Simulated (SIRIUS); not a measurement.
MgBr2 under changes of volume

One of the cells (26.232 Å³/atom); the others are scaled copies at fixed shape and fractional positions:

```
Br Mg
1.0
     3.81000    0.00000    0.00000
    -1.90500    3.29956    0.00000
     0.00000    0.00000    6.26000
Br Mg
2 1
Direct
  0.66667 0.33333 0.75000
  0.33333 0.66667 0.25000
  0.00000 0.00000 0.00000
```

| Item | Value |
| --- | --- |
| Program | SIRIUS 7.12.0 |
| Functional | PBEsol |
| Potentials or basis | PseudoDojo 0.4.1 PBEsol standard (scalar relativistic) |
| Cutoff | 1152 eV |
| Density cutoff | 4606 eV |
| k mesh | 8 × 8 × 5 |
| Occupations | fermi-dirac, width 0.05 eV |
| Spin | no spin polarisation |

```tsv
volume (Å³/atom)	energy over the lowest point (meV/atom)	pressure (GPa)	gap on the mesh (eV)	largest force (eV/Å)
24.658	4.93	1.7	4.38	0.089
25.183	0.95	0.7	4.29	0.200
25.707	0.00	-0.1	4.20	0.302
26.232	1.75	-0.9	4.12	0.398
26.757	?	?	?	?
27.281	12.27	-2.3	3.96	0.568
27.806	20.56	-2.8	3.89	0.644
```

**Question.** What does the run at 26.757 Å³/atom give?

**Answer.** Energy over the lowest point 5.92 meV/atom; pressure -1.6 GPa; gap on the mesh 4.04 eV; largest force 0.486 eV/Å.

Worked out: A Birch-Murnaghan fit of order 3 (a polynomial in V^(-2/3)) to the other rows has its minimum at 25.62 Å³/atom with B0 = V·E''(V) = 41 GPa and B' = 4.4 at fixed shape and positions, which overstates the stiffness. It gives 5.93 meV/atom at 26.757 Å³/atom, against the run's 5.92, and -dE/dV = -1.6 GPa, against -1.6. A straight line through the other rows of the gap, of slope -4.08 eV per unit of ln V, gives 4.04 eV, against the run's 4.04.

Energies are extrapolated to zero smearing.

Caveats: an odd mesh through Γ misses points on the zone boundary, where band edges often lie; the cell's inner coordinates are idealised or old, which leaves forces on the atoms; this functional lacks dispersion, which binds the layers, so the pressure and a relaxed spacing across them are unreliable. Spin-orbit coupling on Br is left out.

Timing: 7 timed runs behind this (PBEsol single point; inputs of 3 atoms) took 35 to 47 s of wall time each (median 37 s), on 4 threads of AMD EPYC 7R43 (Zen 3). The hosts were shared with other jobs, which can slow a run.
